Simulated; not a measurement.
**GeNH4 (quartet): correlated methods under varied settings at distance Ge1–H5 along a hydrogen transfer = 1.929 Å**

What do other methods and options give for GeNH4 (quartet) at this geometry, and how long do they take?

Program: an electronic-structure code, Gaussian basis. Level of theory: the settings change from run to run. These are calculated values, not measurements.

10 further runs of the same task are left out: 2 for a mislabelled method, 8 that didn't finish.

### Step 1. What is computed

The geometry derives from fragments relaxed apart (PBE0/def2-TZVP) and kept rigid, so it is no stationary point. A hydrogen atom is moved between rigid fragments. No spin-orbit coupling is included. The filled d shell of Ge may be among the frozen orbitals whatever the setting's name suggests; the logs give the count.

6 atoms, charge 0, spin multiplicity 4.

Atoms are counted from 1 here; the program's logs count them from 0.

Bond lengths: Ge1–H2 1.534 Å, Ge1–H3 1.534 Å, Ge1–H4 1.534 Å, Ge1–H5 1.929 Å, H5–N6 1.040 Å. Angles: H2–Ge1–H3 109.5°, H2–Ge1–H4 109.5°, H2–Ge1–H5 109.5°, H3–Ge1–H4 109.5°, H3–Ge1–H5 109.5°, H4–Ge1–H5 109.5°, Ge1–H5–N6 180.0°.

### Step 2. MP2 on UHF/cc-pVDZ

The input, in.yaml:

```yaml
crystal:
  periodic: [false, false, false]
  atoms:
    - {symbol: Ge, position_ang: [-0.462995, 0.000000, 0.000000]}
    - {symbol: H, position_ang: [-0.974445, 1.446599, 0.000000]}
    - {symbol: H, position_ang: [-0.974445, -0.723300, 1.252792]}
    - {symbol: H, position_ang: [-0.974445, -0.723299, -1.252792]}
    - {symbol: H, position_ang: [1.466005, 0.000000, 0.000000]}
    - {symbol: N, position_ang: [2.506005, 0.000000, 0.000000]}
basis:
  gaussian: {orbitals: cc-pVDZ}
magnetization: {spin_polarized: true, initial_magnetization: 3}
correlation: {method: mp2, electrons: outside_noble_gas}
```

The run is started by

```
$ dft run in.yaml --threads 1 --pin off --events-out ev --progress --plain --max-ram 2393MiB
```

Log:

```text
Functional definition: HF
  name "HF"
  cite "Fock, Z. Phys. 61, 126 (1930) doi:10.1007/BF01340294"
  parent pbe
  exchange = exact_x
  correlation = 0
635 factors; integrals over basis functions are off by at most 1.5e-3 eV
mean field evaluation 1: about -58012.9880 eV, gradient 9.9e0 eV
mean field evaluation 2: about -58013.0142 eV, gradient 1.0e1 eV
mean field evaluation 4: about -58014.0485 eV, gradient 1.0e0 eV
mean field evaluation 8: about -58014.0664 eV, gradient 5.9e-4 eV
mean field -58014.06638042 eV, -2131.9776161337 hartree, gradient 1.2e-6 eV, S^2 3.775332; 0 other end points of the search recorded, 0 dependent functions left out
15 core orbitals not correlated: weight in the atoms' cores, before any rotation towards them, 0.999 or more for the frozen orbitals, at most 0.000 for the correlated occupied ones
reference -58014.06638042 eV, -2131.9776161337 hartree; 8, 5 occupied and 38, 41 virtual orbitals, 635 factors
second order -5.49572927 eV of doubles, -0.00000000 eV of singles
Total energy: -58019.56210968 eV, -2132.1795804591 hartree
```

Wall time 0.81 s (1 thread of Arm Neoverse V2, shared host).

From the report: ⟨S²⟩ of the determinant 3.775 (pure quartet: 3.75).

### Step 3. FCI/STO-3G

Edit in.yaml of step 2 so:

```diff
@@ -10,4 +10,5 @@
 basis:
-  gaussian: {orbitals: cc-pVDZ}
-magnetization: {spin_polarized: true, initial_magnetization: 3}
-correlation: {method: mp2, electrons: outside_noble_gas}
+  gaussian: {orbitals: STO-3G}
+magnetization: {spin_polarized: false, initial_magnetization: 3}
+correlation: {method: fci, electrons: outside_noble_gas}
+accuracy: high
```

The command is unchanged.

Log:

```text
Functional definition: HF
  name "HF"
  cite "Fock, Z. Phys. 61, 126 (1930) doi:10.1007/BF01340294"
  parent pbe
  exchange = exact_x
  correlation = 0
392 factors; integrals over basis functions are off by at most 3.2e-9 eV
mean field evaluation 1: about -57352.7035 eV, gradient 7.1e0 eV
mean field evaluation 2: about -57352.7351 eV, gradient 7.1e0 eV
mean field evaluation 4: about -57353.0709 eV, gradient 7.7e-1 eV
mean field evaluation 8: about -57353.0786 eV, gradient 7.7e-3 eV
mean field -57353.07860920 eV, -2107.6867635753 hartree, gradient 6.1e-8 eV, S^2 3.750000; 0 other end points of the search recorded, 0 dependent functions left out
mean field evaluation 16: about -57353.2146 eV, gradient 2.6e0 eV
15 core orbitals not correlated, not the lowest: weight in the atoms' cores, before any rotation towards them, 0.732 or more for the frozen orbitals, at most 0.252 for the correlated occupied ones
reference -57353.07860920 eV, -2107.6867635753 hartree; 8, 5 occupied and 4, 7 virtual orbitals, 392 factors
state -57355.28339736 eV, -2107.7677880456 hartree
Total energy: -57355.28339736 eV, -2107.7677880456 hartree
```

Wall time 1.3 s (1 thread of Arm Neoverse V2, shared host).

From the report: 196,506 determinants, symmetry A''.

### Step 4. HF/cc-pVDZ

Edit in.yaml of step 3 so:

```diff
@@ -10,5 +10,5 @@
 basis:
-  gaussian: {orbitals: STO-3G}
+  gaussian: {orbitals: cc-pVDZ}
 magnetization: {spin_polarized: false, initial_magnetization: 3}
-correlation: {method: fci, electrons: outside_noble_gas}
-accuracy: high
+hamiltonian: {xc: hf}
+output: {orbitals: {seedname: orbitals}}
```

The command is unchanged.

Log:

```text
Functional definition: HF
  name "HF"
  cite "Fock, Z. Phys. 61, 126 (1930) doi:10.1007/BF01340294"
  parent pbe
  exchange = exact_x
  correlation = 0
635 factors; integrals over basis functions are off by at most 1.5e-3 eV
mean field evaluation 1: about -58012.7891 eV, gradient 1.2e1 eV
mean field evaluation 2: about -58012.8087 eV, gradient 1.2e1 eV
mean field evaluation 4: about -58013.7354 eV, gradient 1.6e0 eV
mean field evaluation 8: about -58013.7702 eV, gradient 1.7e-1 eV
mean field evaluation 16: about -58013.7706 eV, gradient 2.6e-5 eV
mean field -58013.77063140 eV, -2131.9667475579 hartree, gradient 2.6e-5 eV, S^2 3.750000; 0 other end points of the search recorded, 0 dependent functions left out
reference -58013.77063140 eV, -2131.9667475579 hartree; 23, 20 occupied and 38, 41 virtual orbitals, 635 factors
Total energy: -58013.77063140 eV, -2131.9667475579 hartree
```

It took 0.69 s on 1 thread of Arm Neoverse V2, shared host.

### Step 5. BCCD on ROHF/cc-pVDZ

Edit in.yaml of step 4 so:

```diff
@@ -12,3 +12,3 @@
 magnetization: {spin_polarized: false, initial_magnetization: 3}
-hamiltonian: {xc: hf}
-output: {orbitals: {seedname: orbitals}}
+correlation: {method: bccd, electrons: outside_noble_gas, diis_vectors: 2}
+accuracy: high
```

Launched as before.

Log:

```text
Functional definition: HF
  name "HF"
  cite "Fock, Z. Phys. 61, 126 (1930) doi:10.1007/BF01340294"
  parent pbe
  exchange = exact_x
  correlation = 0
1321 factors; integrals over basis functions are off by at most 4.8e-9 eV
mean field evaluation 1: about -58012.7826 eV, gradient 1.2e1 eV
mean field evaluation 2: about -58012.8093 eV, gradient 1.2e1 eV
mean field evaluation 4: about -58013.7355 eV, gradient 1.6e0 eV
mean field evaluation 8: about -58013.7704 eV, gradient 1.7e-1 eV
mean field evaluation 16: about -58013.7707 eV, gradient 1.3e-7 eV
mean field -58013.77074837 eV, -2131.9667518564 hartree, gradient 1.2e-8 eV, S^2 3.750000; 0 other end points of the search recorded, 0 dependent functions left out
mean field evaluation 32: about -58014.0639 eV, gradient 3.7e-1 eV
15 core orbitals not correlated: weight in the atoms' cores, before any rotation towards them, 0.999 or more for the frozen orbitals, at most 0.000 for the correlated occupied ones
reference -58013.77074837 eV, -2131.9667518564 hartree; 8, 5 occupied and 38, 41 virtual orbitals, 1321 factors
second order -5.63064575 eV of doubles, -0.16510186 eV of singles
cycle   1  -6.71721686 eV  change   -9.2e-1 eV  update   6.6e-2
cycle   2  -6.99581919 eV  change   -2.8e-1 eV  update   2.4e-2
cycle   3  -7.01261835 eV  change   -1.7e-2 eV  update   9.5e-3
cycle   4  -7.01005952 eV  change    2.6e-3 eV  update   4.2e-3
cycle   5  -7.00799826 eV  change    2.1e-3 eV  update   2.3e-3
cycle   6  -7.00583959 eV  change    2.2e-3 eV  update   8.8e-4
cycle   7  -7.00438598 eV  change    1.5e-3 eV  update   4.6e-4
cycle   8  -7.00432890 eV  change    5.7e-5 eV  update   1.6e-4
cycle   9  -7.00426732 eV  change    6.2e-5 eV  update   8.5e-5
cycle  10  -7.00425636 eV  change    1.1e-5 eV  update   4.5e-5
cycle  11  -7.00425978 eV  change   -3.4e-6 eV  update   2.2e-5
cycle  12  -7.00426514 eV  change   -5.4e-6 eV  update   1.4e-5
cycle  13  -7.00426477 eV  change    3.7e-7 eV  update   4.8e-6
cycle  14  -7.00426537 eV  change   -5.9e-7 eV  update   2.8e-6
cycle  15  -7.00426576 eV  change   -4.0e-7 eV  update   1.6e-6
cycle  16  -7.00426612 eV  change   -3.5e-7 eV  update   7.8e-7
cycle  17  -7.00426622 eV  change   -1.1e-7 eV  update   4.5e-7
cycle  18  -7.00426631 eV  change   -8.8e-8 eV  update   1.9e-7
cycle  19  -7.00426633 eV  change   -1.4e-8 eV  update   1.0e-7
cycle  20  -7.00426637 eV  change   -4.1e-8 eV  update   6.3e-8
cycle  21  -7.00426634 eV  change    2.7e-8 eV  update   3.6e-8
cycle  22  -7.00426632 eV  change    2.4e-8 eV  update   2.4e-8
cycle  23  -7.00426620 eV  change    1.2e-7 eV  update   6.5e-8
cycle  24  -7.00426618 eV  change    1.6e-8 eV  update   2.4e-8
cycle  25  -7.00426618 eV  change  -3.6e-10 eV  update   1.0e-8
cycle  26  -7.00426618 eV  change  -4.3e-10 eV  update   4.5e-9
cycle  27  -7.00426618 eV  change   1.4e-10 eV  update   1.8e-9
cycle  28  -7.00426618 eV  change   6.8e-11 eV  update  6.6e-10
Total energy: -58020.77501455 eV, -2132.2241538909 hartree
```

Wall time 6 s (1 thread of Arm Neoverse V2, shared host); peak memory 0.3 GiB.

From the report: correlation -7.0043 eV; largest double amplitude 0.03.

### Step 6. BCCD(T) on ROHF/cc-pVDZ

Edit in.yaml of step 5 so:

```diff
@@ -12,3 +12,4 @@
 magnetization: {spin_polarized: false, initial_magnetization: 3}
-correlation: {method: bccd, electrons: outside_noble_gas, diis_vectors: 2}
-accuracy: high
+correlation: {method: bccd_t, electrons: outside_noble_gas}
+scf: {lower_state_search: off}
+output: {forces: true}
```

The command is unchanged.

Log:

```text
Functional definition: HF
  name "HF"
  cite "Fock, Z. Phys. 61, 126 (1930) doi:10.1007/BF01340294"
  parent pbe
  exchange = exact_x
  correlation = 0
these checks for a lower state are left out or cut short: starts, cluster_reference, orbital_swaps, neighbouring_geometries, increment
635 factors; integrals over basis functions are off by at most 1.5e-3 eV
mean field evaluation 1: about -58012.7891 eV, gradient 1.2e1 eV
mean field evaluation 2: about -58012.8087 eV, gradient 1.2e1 eV
mean field evaluation 4: about -58013.7354 eV, gradient 1.6e0 eV
mean field evaluation 8: about -58013.7702 eV, gradient 1.7e-1 eV
mean field -58013.77063140 eV, -2131.9667475579 hartree, gradient 6.5e-6 eV, S^2 3.750000; 0 other end points of the search recorded, 0 dependent functions left out
15 core orbitals not correlated: weight in the atoms' cores, before any rotation towards them, 0.999 or more for the frozen orbitals, at most 0.000 for the correlated occupied ones
reference -58013.77063140 eV, -2131.9667475579 hartree; 8, 5 occupied and 38, 41 virtual orbitals, 635 factors
second order -5.63061341 eV of doubles, -0.16510225 eV of singles
cycle   1  -6.71721915 eV  change   -9.2e-1 eV  update   6.6e-2
cycle   2  -6.99582481 eV  change   -2.8e-1 eV  update   2.4e-2
cycle   3  -7.01262352 eV  change   -1.7e-2 eV  update   9.5e-3
cycle   4  -7.00566780 eV  change    7.0e-3 eV  update   4.2e-3
cycle   5  -7.00454107 eV  change    1.1e-3 eV  update   1.8e-3
cycle   6  -7.00418203 eV  change    3.6e-4 eV  update   5.8e-4
cycle   7  -7.00423944 eV  change   -5.7e-5 eV  update   2.1e-4
cycle   8  -7.00430446 eV  change   -6.5e-5 eV  update   6.9e-5
cycle   9  -7.00428624 eV  change    1.8e-5 eV  update   2.7e-5
cycle  10  -7.00427414 eV  change    1.2e-5 eV  update   1.0e-5
cycle  11  -7.00427232 eV  change    1.8e-6 eV  update   4.0e-6
cycle  12  -7.00427130 eV  change    1.0e-6 eV  update   1.3e-6
perturbative correction -0.12871504 eV, -0.0047301905 hartree
the calculation of the forces begins
mean field evaluation 16: about -58013.7323 eV, gradient 3.9e-1 eV
Total energy: -58020.90361774 eV, -2132.2288799709 hartree
Atom 0 at    -0.462995     0.000000     0.000000 Å, force    -1.200942    -0.000006    -0.000000 eV/Å
Atom 1 at    -0.974445     1.446599     0.000000 Å, force    -0.022568     0.250384     0.000000 eV/Å
Atom 2 at    -0.974445    -0.723300     1.252792 Å, force    -0.022566    -0.125189     0.216833 eV/Å
Atom 3 at    -0.974445    -0.723299    -1.252792 Å, force    -0.022566    -0.125189    -0.216833 eV/Å
Atom 4 at     1.466005     0.000000     0.000000 Å, force    -1.360993     0.000000     0.000000 eV/Å
Atom 5 at     2.506005     0.000000     0.000000 Å, force     2.629634    -0.000000     0.000000 eV/Å
Dipole moment:    -0.186372     0.000000     0.000000 e Å
Checks for a lower state left out: starts, cluster_reference, orbital_swaps, neighbouring_geometries, increment
```

Run time: 8 s. Hardware: 1 thread of Arm Neoverse V2, shared host; peak memory 0.29 GiB.

From the report: correlation -7.1330 eV; largest double amplitude 0.03.

### Step 7. All runs side by side

Where basis and cores are those of an earlier UCCSDT(Q)/cc-pVDZ run (-58020.9395 eV), and the state is the same kind, the miss against it is given.

| level | correlated | functions | energy (eV) | from UCCSDT(Q) (meV) | time |
| --- | --- | --- | --- | --- | --- |
| MP2 on UHF/cc-pVDZ | outside noble gas | 61 | -58019.5621 | 1377.4 | 0.81 s |
| FCI/STO-3G | outside noble gas | 27 | -57355.2834 |  | 1.3 s |
| HF/cc-pVDZ |  | 61 | -58013.7706 | 7168.9 | 0.69 s |
| BCCD on ROHF/cc-pVDZ | outside noble gas | 61 | -58020.7750 | 164.5 | 6 s |
| BCCD(T) on ROHF/cc-pVDZ | outside noble gas | 61 | -58020.9036 | 35.9 | 8 s |

### Step 8. Summary of results

| quantity | value |
| --- | --- |
| runs | 5 |
| quickest | HF/cc-pVDZ, 0.69 s |
| slowest | BCCD(T) on ROHF/cc-pVDZ, 8 s |

What this shows: Total energies in different bases, with other cores or another treatment of relativity can't be set against each other. BCCD(T) on ROHF/cc-pVDZ took 12 times as long as HF/cc-pVDZ; the jobs differ in more than the method. Among the correlated runs with a miss given, it spans +36 to +1377 meV. Hartree-Fock, CASSCF and CASCI lack dynamic correlation by design.
